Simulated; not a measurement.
# Al2O3: interstitial H

What does interstitial H do to the electrons of Al2O3 (Cmc2_1 host)? The defect is relaxed in a supercell and its densities are compared with the perfect crystal's.

Program: an electronic-structure code. Level of theory: DFT PBE, scalar-relativistic, plane waves, PAW. These are calculated values, not measurements.

### 1 Starting point

The structure is orthorhombic, space group Cmc2_1 (No. 36). The conventional cell has a = 9.671 Å, b = 5.504 Å, c = 4.925 Å, α = 90.00°, β = 90.00°, γ = 90.00°. Al (site symmetry 1) is surrounded by 4 O at 1.68 to 1.80 Å. O (site symmetry m) has 2 Al at 1.68 Å in its first shell of neighbours. Around O (site symmetry 1) lie 3 Al at 1.78 to 1.80 Å.

Structure file:

```xyz
40
Lattice="4.8356 2.7522 4.9245 4.8356 -2.7522 -4.9245 -4.8356 8.2565 -4.9245" Properties=species:S:1:pos:R:3 pbc="T T T"
Al    3.2093    7.3732   -0.3360
Al    3.2093    1.8688   -0.3360
Al    3.2093    1.8688   -5.2605
Al    3.2093    7.3732   -5.2605
Al    1.6262    4.6210   -5.2605
Al    6.4618    1.8688   -0.3360
Al    1.6262    4.6210   -0.3360
Al   -3.2093    7.3732   -5.2605
Al   -1.6262    6.3877   -7.7228
Al    3.2093    3.6355   -2.7983
Al   -1.6262    6.3877   -2.7983
Al    3.2093    3.6355    2.1263
Al    1.6262    6.3877   -7.7228
Al    6.4618    3.6355   -2.7983
Al    1.6262    6.3877   -2.7983
Al    1.6262    0.8833   -2.7983
O     0.0000    6.7103   -2.5157
O     4.8356    3.9582    2.4088
O     4.8356    3.9582   -2.5157
O     0.0000    6.7103   -7.4402
O     2.6971    7.5957   -2.0313
O     2.6971    2.0914   -2.0313
O     2.6971    2.0914   -6.9558
O     7.5327   -0.6608   -2.0313
O     2.1384    4.8435   -6.9558
O     6.9740    2.0914   -2.0313
O     2.1384    4.8435   -2.0313
O     2.1384   -0.6608   -2.0313
O     7.5327    0.6608    0.4310
O     2.6971    3.4130   -4.4935
O    -2.1384    6.1651   -4.4935
O     2.6971    3.4130    0.4310
O     2.1384    0.6608    0.4310
O     2.1384    6.1651    0.4310
O     2.1384    6.1651   -4.4935
O     2.1384    0.6608   -4.4935
O     0.0000    9.8027   -0.0534
O     0.0000    4.2983   -0.0534
O     0.0000    4.2983   -4.9780
O     4.8356    1.5462   -0.0534
```

The runs take a perfect supercell of 40 atoms; the defect goes to fractional position (1.000, 0.167, 0.500).

### 2 The perfect supercell

Input file input.yaml:

```yaml
crystal:
  lattice:
    - [4.835558, 2.752169, 4.924533]
    - [4.835559, -2.752169, -4.924533]
    - [-4.835559, 8.256506, -4.924533]
  atoms:
    - { symbol: Al, position: [0.984547, 0.36596, 0.686816] }
    - { symbol: Al, position: [0.484547, 0.36596, 0.186816] }
    - { symbol: Al, position: [0.234547, 0.86596, 0.436816] }
    - { symbol: Al, position: [0.734547, 0.86596, 0.936816] }
    - { symbol: Al, position: [0.320855, 0.702268, 0.686816] }
    - { symbol: Al, position: [0.820855, 0.702268, 0.186816] }
    - { symbol: Al, position: [0.570855, 0.202268, 0.436816] }
    - { symbol: Al, position: [0.070855, 0.202268, 0.936816] }
    - { symbol: Al, position: [0.020031, 0.61596, 0.972298] }
    - { symbol: Al, position: [0.520031, 0.61596, 0.472298] }
    - { symbol: Al, position: [0.270031, 0.11596, 0.722298] }
    - { symbol: Al, position: [0.770031, 0.11596, 0.222298] }
    - { symbol: Al, position: [0.356339, 0.952268, 0.972298] }
    - { symbol: Al, position: [0.856339, 0.952268, 0.472298] }
    - { symbol: Al, position: [0.606339, 0.452268, 0.722298] }
    - { symbol: Al, position: [0.106339, 0.452268, 0.222298] }
    - { symbol: O, position: [0.481838, 0.255424, 0.737263] }
    - { symbol: O, position: [0.981838, 0.255424, 0.237263] }
    - { symbol: O, position: [0.731838, 0.755424, 0.487263] }
    - { symbol: O, position: [0.231838, 0.755424, 0.987263] }
    - { symbol: O, position: [0.865742, 0.485125, 0.793094] }
    - { symbol: O, position: [0.365742, 0.485125, 0.293094] }
    - { symbol: O, position: [0.115742, 0.985125, 0.543094] }
    - { symbol: O, position: [0.615742, 0.985125, 0.043094] }
    - { symbol: O, position: [0.307969, 0.927352, 0.793094] }
    - { symbol: O, position: [0.807969, 0.927352, 0.293094] }
    - { symbol: O, position: [0.557969, 0.427352, 0.543094] }
    - { symbol: O, position: [0.057969, 0.427352, 0.043094] }
    - { symbol: O, position: [0.860792, 0.735125, 0.038145] }
    - { symbol: O, position: [0.360792, 0.735125, 0.538145] }
    - { symbol: O, position: [0.110792, 0.235125, 0.788145] }
    - { symbol: O, position: [0.610792, 0.235125, 0.288145] }
    - { symbol: O, position: [0.303019, 0.177352, 0.038145] }
    - { symbol: O, position: [0.803019, 0.177352, 0.538145] }
    - { symbol: O, position: [0.553019, 0.677352, 0.788145] }
    - { symbol: O, position: [0.053019, 0.677352, 0.288145] }
    - { symbol: O, position: [0.887737, 0.005424, 0.893161] }
    - { symbol: O, position: [0.387737, 0.005424, 0.393161] }
    - { symbol: O, position: [0.137737, 0.505424, 0.643161] }
    - { symbol: O, position: [0.637737, 0.505424, 0.143161] }
basis:
  ecutwfc: 420
  fft_grid_basis: typed
kpoints:
  mp_grid: { grid: [2, 2, 2] }
hamiltonian:
  xc: pbe
  pseudopotentials: { kind: paw }
scf:
  occupations: { method: gaussian, width: 0.05 }
output:
  forces: true
  stress: false
  eigenvalues: true
  bader: false
  write_density: true
  volumetric_format: npy
```

The run is started by

```console
$ dft run input.yaml --threads 4 --pin off --max-ram 10240MiB --backend cpu --events-out ev --progress --plain --runs-dir out
```

What it wrote, cut to the lines that bear on the results:

```text
Warning: the atoms were moved onto the symmetric positions of the space group found under crystal.symmetry.tolerance 1.0e-5 (fractional; no operation is sought that the atoms, as they stand in a round, miss by more than twice it, and no atom is moved by as much as it), and the run uses [...]
Warning: RAYON_NUM_THREADS=4 ignored (pool sized by the plan → 4); use --threads N
[...]
Pseudopotentials: kind: paw
Pseudopotential: Al, paw, valence charge 3, recommended cutoff 420 eV (normal), Al.paw
Pseudopotential: O, paw, valence charge 6, recommended cutoff 420 eV (normal), O.paw
Functional definition: PBE
[...]
Crystal: 40 atoms, lattice volume = 524.296 Å³
Basis set: ecut = 420 eV, 10237 PW (Γ), exchange–correlation on 100×100×144 points (8 copies of the dense FFT grid, shifted against one another)
[...]
SCF iter   1: F=—  HF=-22276.408184 eV  |F-HF|=—  |Δ(HF+E_count)|=         —  Δρ=1.42e-3  dr2=6.73e-3  ethr=1.77e-3  ⟨swp⟩=6.0  Hψ=3644  notcnv=0  defer=89
[...]
SCF iter   8: F=-22276.417502 eV  HF=-22276.417502 eV  |F-HF|=3.33e-9  |Δ(HF+E_count)|=   1.56e-7  Δρ=1.19e-6  dr2=8.37e-9  ethr=5.21e-11  ⟨swp⟩=10.7  Hψ=2785  notcnv=0
[...]
SCF converged after 8 iterations
Free energy (F): -22276.417502 eV
[...]
E sigma→0 (E₀):  -22276.417502 eV
Fermi energy:    4.896804 eV
[...]
--- Forces (eV/Å), atoms counted from 1 ---
  atom   1  Al     0.08128874    -0.02563343    -0.02512408
  atom   2  Al     0.08128874    -0.02563343    -0.02512408
  atom   3  Al     0.08128874    -0.02563343    -0.02512408
  atom   4  Al     0.08128874    -0.02563343    -0.02512408
  atom   5  Al    -0.08128873    -0.02563344    -0.02512408
  atom   6  Al    -0.08128873    -0.02563344    -0.02512408
  atom   7  Al    -0.08128873    -0.02563344    -0.02512408
  atom   8  Al    -0.08128873    -0.02563344    -0.02512408
[...]
--- Band table (eV; the first three rows and the last of 6) ---
[...]
```

Wall time 5.5 s (4 threads of Intel Xeon Platinum 8259CL at 2.50GHz (Skylake/Cascade Lake), shared host); peak memory 1.8 GiB.

[end of part 1 of 4]
